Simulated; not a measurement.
# ZrOs: stress in a strained cell

Aim: deform ZrOs (equal xx and yy strain of -2 %) and compute stress, forces and field gradients with LAPW, PAW and all-electron datasets made for the crystal.

Program: an electronic-structure code. Level of theory: DFT LDA, scalar-relativistic. These are calculated values, not measurements.

## Step 1: The structure to begin with

Symmetry: Pm-3m, No. 221, cubic system. The conventional cell has a = 3.263 Å, b = 3.263 Å, c = 3.263 Å, α = 90.00°, β = 90.00°, γ = 90.00°. Zr (site symmetry m-3m) has 8 Os at 2.83 Å as nearest neighbours. Os (site symmetry m-3m) is surrounded by 8 Zr at 2.83 Å.

Coordinates:

```cif
data_structure
_symmetry_space_group_name_H-M 'Pm-3m'
_symmetry_Int_Tables_number 221
_cell_length_a 3.2630
_cell_length_b 3.2630
_cell_length_c 3.2630
_cell_angle_alpha 90.000
_cell_angle_beta 90.000
_cell_angle_gamma 90.000
_cell_volume 34.74
loop_
_atom_site_label
_atom_site_type_symbol
_atom_site_symmetry_multiplicity
_atom_site_Wyckoff_symbol
_atom_site_fract_x
_atom_site_fract_y
_atom_site_fract_z
_atom_site_occupancy
Zr1 Zr 1 b 0.50000 0.50000 0.50000 1
Os1 Os 1 a 0.00000 0.00000 0.00000 1
```

The file gives the conventional cell by its symmetry; the runs use the cell typed in the input.

Atoms are numbered in the order of the input: Zr1, Os2.

## Step 2: After the deformation

Space group Pm-3m before, P4/mmm after.

## Step 3: All-electron LAPW

input.yaml reads:

```yaml
crystal:
  lattice:
    - [3.19774, 0.0, 0.0]
    - [0.0, 3.19774, 0.0]
    - [0.0, 0.0, 3.263]
  atoms:
    - { symbol: Zr, position: [0.5, 0.5, 0.5] }
    - { symbol: Os, position: [0.0, 0.0, 0.0] }
kpoints:
  mp_grid: { grid: [13, 13, 13] }
  band_path:
    path:
      - [0.0, 0.0, 0.0]
      - [0.0, 0.5, 0.0]
      - [0.5, 0.5, 0.0]
      - [0.0, 0.0, 0.0]
      - [0.0, 0.0, 0.5]
      - [0.0, 0.5, 0.5]
      - [0.5, 0.5, 0.5]
      - [0.0, 0.0, 0.5]
      - [0.0, 0.5, 0.0]
    npoints: 5
scf:
  occupations: { method: fermi_dirac, width: 0.03 }
hamiltonian:
  xc: lda
  pseudopotentials: { kind: all_electron, lapw: { basis_error: 0.00025 } }
output:
  forces: true
  stress: true
  eigenvalues: true
```

The run is started by

```console
$ dft run input.yaml --threads 1 --pin off --max-ram 3072MiB --backend cpu --events-out ev --progress --plain --runs-dir out
```

What it wrote, cut to the lines that bear on the results:

```text
LAPW: plane waves up to 8.543 Å⁻¹, error target 2.5e-4 eV per atom; small_component_spin mean_spin; Zr in spheres of 1.336 Å, 30 of its electrons in bands, Dirac shells []; Os in spheres of 1.453 Å, 40 of its electrons in bands, Dirac shells []
[...]
Pseudopotentials: kind: all_electron
Pseudopotential: Zr, LAPW, valence charge 30, Koelling and Harmon's equation, gaussian nucleus
Pseudopotential: Os, LAPW, valence charge 40, Koelling and Harmon's equation, gaussian nucleus
Functional definition: SPW92
[...]
Crystal: 2 atoms, lattice volume = 33.366 Å³
Basis set: ecut = 278.0915570264553 eV, 357 PW (Γ), exchange–correlation at level 2
Bands: 42, of which v1, the nominal top of the filled ones, is band 35 counted from 1 (34 counted from 0)
Symmetry: 16 space group operations
Space group: P4/mmm (ITA 123), of the structure as read, at distance tolerance 3.2e-5 Å
k-points: 196 of 2197
[...]
SCF iter   1: F=—  HF=-566982.239709 eV  |F-HF|=—  |Δ(HF+E_count)|=         —  Δρ=2.75e-2  dr2=3.19e-1  ethr=4.56e-4  ⟨swp⟩=2.6  Hψ=50690  notcnv=0
[...]
the basis was enlarged: its passes take 2.0 MiB over the memory plan, 1 of 1 planned eigensolver slots
[...]
SCF iter  10: F=-566981.972954 eV  HF=-566981.972954 eV  |F-HF|=2.37e-8  |Δ(HF+E_count)|=   2.86e-8  Δρ=7.95e-6  dr2=3.06e-8  ethr=7.07e-10  ⟨swp⟩=2.0  Hψ=24680  notcnv=0
[...]
NSCF: frozen V_eff on 41 k-points
SCF converged after 10 iterations
Free energy (F): -566981.972954 eV
[...]
E sigma→0 (E₀):  -566981.972019 eV
Entropy (-TS):   -0.001870 eV (-0.935 meV/atom)
Fermi energy:    24.571944 eV
[...]
--- Forces (eV/Å), atoms counted from 1 ---
  atom   1  Zr     0.00000000     0.00000000     0.00000000
  atom   2  Os    -0.00000000     0.00000000     0.00000000
[...]
--- Stress (GPa, compression-positive) ---
        2.861053       0.000000       0.000000
        0.000000       2.861053       0.000000
        0.000000       0.000000      -1.108283
  P = ⅓ Tr σ = 1.5379 GPa (15.379 kbar)
--- Band table (eV; the first three rows and the last of 196) ---
[...]
```

Run time: 93 s. Hardware: 1 thread of Arm Neoverse V2, shared host; peak memory 0.95 GiB.

Result: pressure 1.54 GPa; no gap.

## Step 4: Frozen-core PAW

input.yaml reads:

```yaml
crystal:
  lattice:
    - [3.19774, 0.0, 0.0]
    - [0.0, 3.19774, 0.0]
    - [0.0, 0.0, 3.263]
  atoms:
    - { symbol: Zr, position: [0.5, 0.5, 0.5] }
    - { symbol: Os, position: [0.0, 0.0, 0.0] }
kpoints:
  mp_grid: { grid: [13, 13, 13] }
scf:
  occupations: { method: fermi_dirac, width: 0.03 }
hamiltonian:
  xc: lda
  pseudopotentials: { kind: paw }
output:
  forces: true
  stress: true
  eigenvalues: true
  efg: { contact_densities: true }
```

The run is started by

```console
$ dft run input.yaml --threads 1 --pin off --max-ram 3072MiB --backend cpu --events-out ev --progress --plain --runs-dir out
```

What it wrote, cut to the lines that bear on the results:

```text
Zr, Os: output.efg is read without spin–orbit coupling, which moves field gradients at and beside such atoms by some per cent and up to a factor of two; PAW files take it under magnetization.noncollinear and magnetization.spin_orbit
[...]
Pseudopotentials: kind: paw
Pseudopotential: Zr, paw, valence charge 12, recommended cutoff 420 eV (normal)
Pseudopotential: Os, paw, valence charge 16, recommended cutoff 420 eV (normal)
[... 1 set-up line as earlier in the session ...]
[...]
Crystal: 2 atoms, lattice volume = 33.366 Å³
Basis set: ecut = 420 eV, 643 PW (Γ)
Bands: 18, of which v1, the nominal top of the filled ones, is band 14 counted from 1 (13 counted from 0)
[... 2 set-up lines as earlier in the session ...]
k-points: 196 of 2197
[...]
  atom   1  Zr     0.00000000     0.00000000     0.00000000
  atom   2  Os    -0.00000000    -0.00000000     0.00000000
[...]
--- Stress (GPa, compression-positive) ---
        2.842653       0.000000       0.000000
        0.000000       2.842653       0.000000
        0.000000       0.000000      -1.128265
  P = ⅓ Tr σ = 1.5190 GPa (15.190 kbar)
--- PAW observables at the nuclei: V_zz in 10²¹ V/m², potentials from the cell's mean, atoms counted from 1 ---
  atom   1  Zr V_zz =    -0.241526   η = 0.0000   by run symmetry: allowed
            electrostatic potential = -5938.064106 V   contact ρ = 488390.506152 e/Å³
  atom   2  Os V_zz =    +4.512461   η = 0.0000   by run symmetry: allowed
            electrostatic potential = -15462.821478 V   contact ρ = 10272555.384252 e/Å³
--- Band table (eV; the first three rows and the last of 196) ---
  k-point 0: bands = ["-65.4653", "-28.0187", "-24.8531", "-24.8297", "-24.8297", "-5.9430", "-5.9060", "-5.9060", "12.3668", "14.9857", "15.0288", "18.7686", "18.7686", "18.9692", "22.5352", "22.8462", "25.9317", "25.9745"]
[...]
```

Wall time 6.2 s (1 thread of Arm Neoverse V2, shared host); peak memory 0.44 GiB.

Read from it: pressure 1.52 GPa; no gap; Vzz Zr1 -0.24 (η = 0.00), Os2 4.51 (η = 0.00) (10²¹ V/m²).

## Step 5: All-electron PAW on datasets made for the crystal

Edit input.yaml of step 4 so:

```diff
@@ -14,3 +14,3 @@
   xc: lda
-  pseudopotentials: { kind: paw }
+  pseudopotentials: { kind: all_electron, datasets: crystal }
 output:
```

The run is started by

```console
$ dft run input.yaml --threads 1 --pin off --max-ram 3072MiB --backend cpu --events-out ev --progress --plain --runs-dir out
```

What it wrote, cut to the lines that bear on the results:

```text
[...]
band count auto-derived: 28 (N_el = 42.0; filled up to band 21; 26 by the electrons, moments and atoms)
Zr, Os: output.efg is read without spin–orbit coupling, which moves field gradients at and beside such atoms by some per cent and up to a factor of two; PAW files take it under magnetization.noncollinear and magnetization.spin_orbit
[...]
[... 1 set-up line as earlier in the session ...]
Pseudopotential: Zr, paw, valence charge 12, recommended cutoff 460 eV (normal), Koelling and Harmon's equation, gaussian nucleus
Pseudopotential: Os, paw, valence charge 30, recommended cutoff 460 eV (normal), Koelling and Harmon's equation, gaussian nucleus
[... 1 set-up line as earlier in the session ...]
[...]
Crystal: 2 atoms, lattice volume = 33.366 Å³
Basis set: ecut = 460 eV, 739 PW (Γ)
Bands: 28, of which v1, the nominal top of the filled ones, is band 21 counted from 1 (20 counted from 0)
[...]
Fermi energy:    24.571973 eV
[...]
  The terms above E_closure are by the made datasets' own strengths, without shells solved beside the bands.
--- Forces (eV/Å), atoms counted from 1 ---
  atom   1  Zr     0.00000000    -0.00000000     0.00000000
  atom   2  Os    -0.00000000     0.00000000     0.00000000
[...]
--- Stress (GPa, compression-positive) ---
        2.863774       0.000000       0.000000
        0.000000       2.863774       0.000000
        0.000000       0.000000      -1.105688
  P = ⅓ Tr σ = 1.5406 GPa (15.406 kbar)
--- PAW observables at the nuclei: V_zz in 10²¹ V/m², potentials from the cell's mean, atoms counted from 1 ---
  atom   1  Zr V_zz =    -0.244237   η = 0.0000   by run symmetry: allowed
            electrostatic potential = -5933.900844 V   contact ρ = 488447.369688 e/Å³
  atom   2  Os V_zz =    +4.571495   η = 0.0000   by run symmetry: allowed
            electrostatic potential = -15456.529516 V   contact ρ = 10266710.151156 e/Å³
--- Band table (eV; the first three rows and the last of 196) ---
[... band rows left out ...]
[...]
```

Wall time 46 s (1 thread of Arm Neoverse V2, shared host); peak memory 1.1 GiB.

In short: pressure 1.54 GPa; no gap; Vzz Zr1 -0.24 (η = 0.00), Os2 4.57 (η = 0.00) (10²¹ V/m²).

## Step 6: Stress and forces compared

Stress (GPa, compression positive):

```csv
method,xx,yy,zz,yz,xz,xy
LAPW,2.86,2.86,-1.11,0.00,0.00,0.00
PAW,2.84,2.84,-1.13,0.00,0.00,0.00
crystal datasets,2.86,2.86,-1.11,0.00,0.00,0.00
```

| method | pressure (GPa) | Vzz Zr1 (10²¹ V/m²) | Vzz Os2 (10²¹ V/m²) | SCF cycles, all passes |
| --- | --- | --- | --- | --- |
| LAPW | 1.54 | – | – | 10 |
| PAW | 1.52 | -0.24 | 4.51 | 6 |
| crystal datasets | 1.54 | -0.24 | 4.57 | 11 |

## Step 7: What came out

| quantity | value |
| --- | --- |
| pressure | LAPW 1.54, PAW 1.52, crystal datasets 1.54 GPa |
| largest shear or deviatoric stress (LAPW) | 2.65 GPa |

In words: The largest part of the stress beyond the pressure is 2.65 GPa in size, in the zz component; the atoms are carried along and not relaxed. No run of the undeformed cell stands beside it, so the pressure holds what the given cell had before the change. PAW: stress within 0.02 GPa of LAPW. Crystal datasets: stress within 0.01 GPa of LAPW. Spin-orbit coupling is left out, though the cell holds Os; in elements this heavy it can shift bands and gaps by tenths of an eV.
